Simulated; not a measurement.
# Cu: altered inputs and their outcomes

Aim, for Cu: alter the input in ways that users do by mistake, and trace each outcome to its cause.

Program: an electronic-structure code. Level of theory: DFT PBE, scalar-relativistic, plane waves, PAW. These are calculated values, not measurements.

2 further runs of the same task are left out: 2 that didn't finish.

## 1. The system as given

It takes space group I4/mmm (No. 139, tetragonal). Conventional cell: a = 2.886 Å, b = 2.886 Å, c = 2.752 Å, α = 90.00°, β = 90.00°, γ = 90.00°. Cu (site symmetry 4/mmm) has 10 Cu at 2.46 to 2.75 Å as nearest neighbours.

Structure file:

```
Cu
1.0
    -1.44279    1.44279    1.37608
     1.44279   -1.44279    1.37608
     1.44279    1.44279   -1.37608
Cu
1
Direct
  0.00000 0.00000 0.00000
```

The structure comes from the Materials Project (structure only); it is used as listed.

## 2. The base input

The input, input.yaml:

```yaml
crystal:
  lattice:
    - [-1.44279332, 1.44279332, 1.37608145]
    - [1.44279332, -1.44279332, 1.37608145]
    - [1.44279332, 1.44279332, -1.37608145]
  atoms:
    - { symbol: Cu, position: [0.0, 0.0, 0.0] }
basis:
  ecutwfc: 420
kpoints:
  mp_grid: { grid: [20, 20, 20] }
hamiltonian:
  xc: pbe
scf:
  occupations: { method: gaussian, width: 0.1 }
output:
  forces: true
  stress: true
  eigenvalues: true
  populations: true
```

It was run beforehand and gave: -6625.1242 eV/atom at zero smearing, pressure 7.29 GPa, largest force 0.000 eV/Å, no gap on the mesh, in 6 SCF cycles and 17 s.

Besides its fault, a trial may differ from the base in small things (no populations, a cap on cycles, a coarser mesh, a wider smearing) that keep it short.

## 3. Trial 1: the input is changed

The input, input.yaml:

```yaml
crystal:
  lattice:
    - [-1.44279332, 1.44279332, 1.37608145]
    - [1.44279332, -1.44279332, 1.37608145]
    - [1.44279332, 1.44279332, -1.37608145]
  atoms:
    - { symbol: Cu, position: [0.0069619972, -0.095549626, -0.0462522114] }
basis:
  ecutwfc: 420
kpoints:
  mp_grid: { grid: [10, 10, 10] }
hamiltonian:
  xc: pbe
scf:
  occupations: { method: gaussian, width: 0.1 }
output:
  forces: true
  stress: true
  eigenvalues: true
relax:
  adjacent_minimum: "off"
  f_tol: 0.005
  max_steps: 1
  cell: { stress_tol: 0.05 }
```

On the command line:

```bash
$ dft run input.yaml --threads 1 --pin off --max-ram 2560MiB --backend cpu --events-out ev --progress --plain --runs-dir out
```

The program printed:

```text
Warning: RAYON_NUM_THREADS=1 ignored (pool sized by the plan → 1); use --threads N
Engine: dft, x86_64-unknown-linux-gnu
Pseudopotentials: kind: paw
Pseudopotential: Cu, paw, valence charge 19, recommended cutoff 420 eV (normal), Cu.paw
Functional definition: PBE
  parameter kappa = 0.804
  parameter beta = 0.06672455060314922
  exchange = pbe_x(kappa = kappa, mu = beta*pi^2/3)
  correlation = pbe_c(beta = beta)
Crystal: 1 atoms, lattice volume = 11.458 Å³
Basis set: ecut = 420 eV, 225 PW (Γ), exchange–correlation on 36×36×36 points (8 copies of the dense FFT grid, shifted against one another)
Bands: 14, of which v1, the nominal top of the filled ones, is band 10 counted from 1 (9 counted from 0)
Symmetry: 16 space group operations
Space group: I4/mmm (ITA 139), of the structure as read, at distance tolerance 2.3e-5 Å
k-points: 102 of 1000
Non-local potential: Cu, projectors of the file, l = 0: 3, l = 1: 2, l = 2: 3, l = 3: 1
PAW form: soft (Blöchl's): semilocal exchange-correlation on the pseudo side does not see the compensation charge
PAW one-centre angular grid: Cu, 590 points (default); XC on 64 Gauss nodes
Initial density: superposition of atomic densities (neutral atoms: chi_scale 0, normalization atom), corrected by the library's trained network
Initial wavefunctions: pseudopotential atomic-orbital guess
Functional: x = pbe(κ = 0.804, μ = 0.2195149727645171), c = pbe(β = 0.06672455060314922)
SCF iter   1: F=—  HF=-6625.106561 eV  |F-HF|=—  |Δ(HF+E_count)|=         —  Δρ=2.32e-3  dr2=3.03e-4  ethr=1.77e-3  ⟨swp⟩=5.3  Hψ=7163  notcnv=0
preconditioner: auto → none  [metal: Δε(μ)=0.030 eV  Ē_g=17.601 eV  σ=0.100 eV  W_gap=0.17  n_scr=0 (ndim 8)  ℏωp=36.4 eV  f_vac=0.000  D(μ)=0.88/eV (n_scr^D=12)]
SCF iter   2: F=—  HF=-6625.106639 eV  |F-HF|=—  |Δ(HF+E_count)|=   7.83e-5  Δρ=4.91e-4  dr2=4.73e-6  ethr=1.59e-6  ⟨swp⟩=2.1  Hψ=2871  notcnv=0
SCF iter   3: F=—  HF=-6625.106653 eV  |F-HF|=—  |Δ(HF+E_count)|=   1.39e-5  Δρ=3.18e-4  dr2=3.79e-6  ethr=2.49e-8  ⟨swp⟩=2.0  Hψ=2332  notcnv=0
SCF iter   4: F=—  HF=-6625.106656 eV  |F-HF|=—  |Δ(HF+E_count)|=   3.22e-6  Δρ=8.45e-6  dr2=3.98e-9  ethr=2.00e-8  ⟨swp⟩=2.3  Hψ=1761  notcnv=0
SCF iter   5: F=—  HF=-6625.106654 eV  |F-HF|=—  |Δ(HF+E_count)|=   2.09e-6  Δρ=2.89e-6  dr2=2.33e-10  ethr=2.09e-11  ⟨swp⟩=2.0  Hψ=2274  notcnv=0
SCF iter   6: F=-6625.106654 eV  HF=-6625.106654 eV  |F-HF|=2.73e-12  |Δ(HF+E_count)|=  5.98e-10  Δρ=2.55e-7  dr2=1.96e-12  ethr=1.00e-12  ⟨swp⟩=4.9  Hψ=6736  notcnv=0
SCF 1 converged in 6 iterations: F = -6625.106654 eV  dr2 = 1.96e-12
relax step   1: F+E_penalty+E_count = -6625.10665409 eV  Δ(F+E_penalty+E_count) = +0.000e0 eV  max|allowed force component| = 0.000e0 eV/Å  Δτ_max = 0.0000 Å  P = +7.273 GPa  Ω = 11.458 Å³  (6 SCF iters, accepted)
Step failed. What follows is not a result of the run: it is the report of the last solve that finished, which converged after 6 SCF iterations.
Free energy (F): -6625.106654 eV
Harris-Foulkes:  -6625.106654 eV  (|F-HF|=2.73e-12)
Internal energy: -6625.102228 eV  (E = F + TS)
E sigma→0 (E₀):  -6625.104441 eV
Entropy (-TS):   -0.004426 eV (-4.426 meV/atom)
Fermi energy:    17.466178 eV
--- Per-component energies (eV) ---
  E_band       = -348.670251
  E_kinetic    = 300.318036
  E_local      = -3993.752929  (includes V_loc(G=0)·N_el)
  E_nonlocal   = 389.370507
  E_hartree    = 1761.099338
  E_xc         = -89.863957
  E_vxc        = -115.991519  (∫ρ·V_xc dr)
  E_paw        = -1662.338850  (= ΣΔE_a)
  E_vpaw       = -450.813265  (= ΣTr[D̂ρ^β])
  E_aug_tail   = 0.000278  (compensation charges beyond the density's cutoff)
  E_ewald      = -3329.934651
  E_smearing   = -0.004426  (= −TS)
  E_closure    = 0.000000  (closes the sum)
  Σ components = -6625.106654   (vs F -6625.106654, Δ=0.00e0)
--- Forces (eV/Å), atoms counted from 1 ---
  atom   1  Cu    -0.00000000     0.00000000    -0.00000000
  max |Σ_I F_I| component: 2.63e-27 eV/Å
--- Stress (GPa, compression-positive) ---
        7.727519       0.000000       0.000000
        0.000000       7.727519       0.000000
        0.000000       0.000000       6.362660
  P = ⅓ Tr σ = 7.2726 GPa (72.726 kbar)
--- Band table (eV; the first three rows and the last of 102) ---
  k-point 0: bands = ["-95.2446", "-52.5496", "-52.5435", "-52.5435", "7.7901", "14.1133", "14.3092", "14.3092", "15.1899", "15.4011", "42.3064", "42.3064", "43.5682", "46.0539"]
  k-point 1: bands = ["-95.2430", "-52.5555", "-52.5536", "-52.5431", "8.1701", "14.1172", "14.2443", "14.4571", "15.1205", "15.3940", "38.4823", "41.8603", "42.7532", "44.0477"]
  k-point 2: bands = ["-95.2387", "-52.5870", "-52.5639", "-52.5422", "9.2597", "14.0765", "14.0971", "14.8605", "15.0181", "15.3795", "33.1502", "39.7042", "40.9574", "41.5315"]
  k-point 101: bands = ["-95.2135", "-52.6416", "-52.6416", "-52.6360", "12.5941", "12.6407", "15.8850", "15.8850", "15.9378", "25.1171", "25.1171", "26.9581", "30.7907", "31.4133"]
End of that report.
Error: variable-cell relaxation did not converge after 1 steps: max|allowed force component| = 0.00e0 eV/Å (threshold 5.0e-3), largest principal stress residual = 7.73e0 GPa on the free part of the cell (threshold 5.0e-2). Raise `relax.max_steps` over both its present limit and 1, loosen the thresholds, or start from a cell closer to the target (`relax.cell.p_target` or `relax.cell.sigma_target`). Where this run's directory can be resumed (`checkpoint.write`), a resume goes on for up to `relax.max_steps` more
```

It took 4.5 s on 1 thread of Intel Xeon at 2.50GHz (Skylake/Cascade Lake), shared host; peak memory 0.3 GiB.

**Diagnosis.** The run ended without meeting its threshold. The fault is a relaxation cut at too few steps. Forces or stress still stood over their tolerances at the last step allowed. Remedy: more steps.

(Part 1 of 3 ends here.)
